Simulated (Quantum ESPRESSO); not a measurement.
IrRu under changes of volume

One of the cells (13.924 Å³/atom); the others are scaled copies at fixed shape and fractional positions:

```
Ir Ru
1.0
     2.72491    0.00000    0.00000
    -1.36246    2.35984    0.00000
     0.00000    0.00000    4.33070
Ir Ru
1 1
Direct
  0.00000 0.00000 0.50000
  0.66667 0.33333 0.00000
```

The cell comes from a database or a generator and needn't be the stable form of this composition.

| Item | Value |
| --- | --- |
| Program | Quantum ESPRESSO 7.5 |
| Functional | PBE |
| Potentials or basis | SSSP 1.3 efficiency PBE |
| Cutoff | 816 eV |
| Density cutoff | 5987 eV |
| k mesh | 11 × 11 × 6 |
| Occupations | fermi-dirac, width 0.05 eV |
| Spin | no spin polarisation |

```csv
volume (Å³/atom),energy over the lowest point (meV/atom),pressure (GPa)
13.089,?,?
13.367,48.30,20.8
13.645,18.74,12.3
13.924,3.15,4.8
14.202,0.00,-1.9
14.481,7.88,-7.9
14.759,25.59,-13.2
```

Question: What does the run at 13.089 Å³/atom give?

Answer: Energy over the lowest point 93.53 meV/atom; pressure 30.4 GPa.

Worked out: A Birch-Murnaghan fit of order 3 (a polynomial in V^(-2/3)) to the other rows has its minimum at 14.14 Å³/atom with B0 = V·E''(V) = 331 GPa and B' = 5.0 at fixed shape and positions, which overstates the stiffness. It gives 93.54 meV/atom at 13.089 Å³/atom, against the run's 93.53, and -dE/dV = 31.0 GPa, against 30.4.

Energies are extrapolated to zero smearing.

Cost: 7 timed runs behind this (PBE single point; inputs of 2 atoms) needed 14 to 16 s of wall time each (median 15 s), on 2 MPI ranks of Intel Xeon Platinum 8488C (Sapphire Rapids). Launch command: `OMP_NUM_THREADS=1 mpirun -n 2 pw.x -nk 2 -in pw.in > pw.out`. The hosts were shared, so the times are rough.
